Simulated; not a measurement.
## Molecular dynamics of Sr2NdCu3Pb2O8

Input:

```yaml
crystal:
  lattice:
    - [-3.7444616255, -3.7444616255, 0.0]
    - [3.7444616255, -3.7444616255, 0.0]
    - [0.0, 0.0, 15.5414310081]
  atoms:
    - { symbol: Sr, position: [0.49966278, 0.50216642, 0.22167221] }
    - { symbol: Sr, position: [0.49734448, 0.5030161, 0.7783339] }
    - { symbol: Nd, position: [0.49835484, 0.49944175, 0.00286259], spin: 3.0 }
    - { symbol: Cu, position: [0.00302716, 0.49695327, 0.89369145] }
    - { symbol: Cu, position: [0.00061728, 0.49313487, 0.11007615] }
    - { symbol: Cu, position: [0.50245859, 0.50000682, 0.50065687] }
    - { symbol: Pb, position: [0.00113008, 0.50482547, 0.6124718] }
    - { symbol: Pb, position: [-0.00158721, 0.50572842, 0.38555107] }
    - { symbol: O, position: [0.49926669, 0.53772604, 0.61159991] }
    - { symbol: O, position: [0.24245807, 0.26765965, 0.08678728] }
    - { symbol: O, position: [0.22783, 0.75387854, 0.90472193] }
    - { symbol: O, position: [-0.00232949, 0.49810611, 0.25640704] }
    - { symbol: O, position: [0.27578532, 0.23463511, 0.90906777] }
    - { symbol: O, position: [0.21726459, 0.7594844, 0.09994911] }
    - { symbol: O, position: [0.48348469, 0.50608229, 0.38788433] }
    - { symbol: O, position: [-0.01404038, 0.49718983, 0.74994119] }
    - { symbol: Sr, position: [-0.00048729, -0.0060235, 0.22288269] }
    - { symbol: Sr, position: [0.00400056, -0.01937275, 0.77866814] }
    - { symbol: Nd, position: [0.01067536, 0.0080686, -0.00132578], spin: 3.0 }
    - { symbol: Cu, position: [0.51908914, -0.00045406, 0.89343262] }
    - { symbol: Cu, position: [0.48755449, -0.00722877, 0.10678121] }
    - { symbol: Cu, position: [0.00651292, 0.00463949, 0.49498019] }
    - { symbol: Pb, position: [0.49588314, 0.00689416, 0.61478542] }
    - { symbol: Pb, position: [0.49492802, -0.00150411, 0.38566218] }
    - { symbol: O, position: [-9.467e-05, -0.00859735, 0.60682686] }
    - { symbol: O, position: [0.74049898, 0.73956969, 0.09529506] }
    - { symbol: O, position: [0.74833977, 0.26294186, 0.90559569] }
    - { symbol: O, position: [0.51541117, -0.02515332, 0.25788826] }
    - { symbol: O, position: [0.75120572, 0.74970748, 0.90906138] }
    - { symbol: O, position: [0.76333919, 0.25188481, 0.09045411] }
    - { symbol: O, position: [0.02714176, -0.00904275, 0.38598903] }
    - { symbol: O, position: [0.53344995, 0.00243993, 0.75154036] }
magnetization:
  spin_polarized: true
basis:
  ecutwfc: 420.0
kpoints:
  mp_grid: { grid: [2, 2, 1] }
hamiltonian:
  xc: lda
scf:
  occupations: { method: fermi_dirac, width: 0.05 }
  lower_state_search: "off"
md:
  timestep: 1
  n_steps: 90
  ensemble: nvt_langevin
  temperature: 800.0
  initial_velocities: maxwell_boltzmann
  seed: 780980
  friction: 0.005
```

Launched with:

```bash
$ dft run input.yaml --threads 4 --pin off --max-ram 10240MiB --backend cpu --events-out ev --progress --plain --runs-dir out
```

It goes on from the last frame of an earlier run, with new velocities.

Output, in part (step lines):

```
md step     0: t =     0.00 fs  T =   775.0 K  F+E_penalty+E_count = -122706.25864151 eV  E_kin = 3.205648 eV  (97 SCF iters)
md step     1: t =     1.00 fs  T =   799.7 K  F+E_penalty+E_count = -122706.35026966 eV  E_kin = 3.308008 eV  (45 SCF iters)
md step     2: t =     2.00 fs  T =   814.1 K  F+E_penalty+E_count = -122706.43707293 eV  E_kin = 3.367350 eV  (44 SCF iters)
md step     3: t =     3.00 fs  T =   842.5 K  F+E_penalty+E_count = -122706.51868222 eV  E_kin = 3.484771 eV  (46 SCF iters)
md step     4: t =     4.00 fs  T =   844.5 K  F+E_penalty+E_count = -122706.59028792 eV  E_kin = 3.493317 eV  (42 SCF iters)
md step     5: t =     5.00 fs  T =   847.0 K  F+E_penalty+E_count = -122706.64826373 eV  E_kin = 3.503291 eV  (49 SCF iters)
md step     6: t =     6.00 fs  T =   896.1 K  F+E_penalty+E_count = -122706.68977780 eV  E_kin = 3.706666 eV  (50 SCF iters)
md step     7: t =     7.00 fs  T =   892.2 K  F+E_penalty+E_count = -122706.71576115 eV  E_kin = 3.690440 eV  (165 SCF iters)
[... lines left out ...]
```

The steps, from the saved trajectory:

```
time (fs)  T (K)  potential energy less start (eV)
      0.0    775                             0.000
      3.0    842                            -0.260
      6.0    896                            -0.431
      9.0    890                            -0.440
     12.0    867                            -0.281
     15.0    761                            -0.008
     18.0    663                             0.318
     21.0    604                             0.661
     24.0    561                             0.955
     27.0    548                             1.128
     30.0    544                             1.157
     33.0    585                             1.088
     36.0    632                             0.897
     39.0    719                             0.668
     42.0    765                             0.476
     45.0    800                             0.398
     48.0    785                             0.485
     51.0    749                             0.693
     54.0    716                             0.917
     57.0    704                             1.018
     60.0    717                             1.057
     63.0    656                             1.082
     66.0    628                             1.077
     69.0    585                             1.058
     72.0    581                             1.009
     75.0    612                             0.968
     78.0    608                             0.997
     81.0    573                             1.103
     84.0    579                             1.215
     87.0    607                             1.277
     90.0    665                             1.335
```

The run went to its last step. The mean temperature of the second half is 18 % below the set value. A run of 0.09 ps of so small a system gives no equilibrium averages. No Hubbard correction was used and the magnetic state wasn't searched. Limits of this set-up: coarse k mesh.

Mean squared displacements from the first frame to the last, about the centre of mass: Sr 0.06 Å², Nd 0.03 Å², Cu 0.07 Å², Pb 0.06 Å², O 0.09 Å².

Last frame:

```xyz
32
Lattice="-3.7445 -3.7445 0.0000 3.7445 -3.7445 0.0000 0.0000 0.0000 15.5414" Properties=species:S:1:pos:R:3
Sr 0.131 -3.576 3.478
Sr -0.111 -3.819 12.106
Nd -0.093 -3.705 -0.071
Cu 1.545 -1.811 13.557
Cu 2.182 -1.795 1.790
Cu -0.025 -3.567 7.658
Pb 1.710 -1.957 9.446
Pb 1.817 -2.005 6.101
O -0.003 -3.559 9.581
O -0.065 -1.620 1.246
O 1.562 -3.744 13.964
O 2.051 -1.827 3.920
O -0.228 -1.543 13.896
O 1.768 -3.751 1.492
O 0.324 -3.607 5.795
O 1.823 -1.894 11.601
Sr 0.162 -0.016 3.363
Sr 0.173 -0.018 11.916
Nd -0.212 0.067 -0.148
Cu -2.071 -1.822 13.882
Cu -1.848 -1.891 1.606
Cu -0.088 -0.084 7.822
Pb -1.901 -1.936 9.252
Pb -1.754 -1.848 6.208
O -0.235 0.212 9.691
O 0.147 -5.762 1.561
O -1.852 -3.708 14.084
O -1.742 -2.001 4.009
O -0.245 -5.565 14.068
O -1.841 -3.707 1.415
O -0.191 -0.348 5.873
O -1.872 -1.796 11.451
```

Run time: 36 min on 4 threads of AMD EPYC 9R14 (Zen 4) (shared host), peak memory 3.4 GiB.
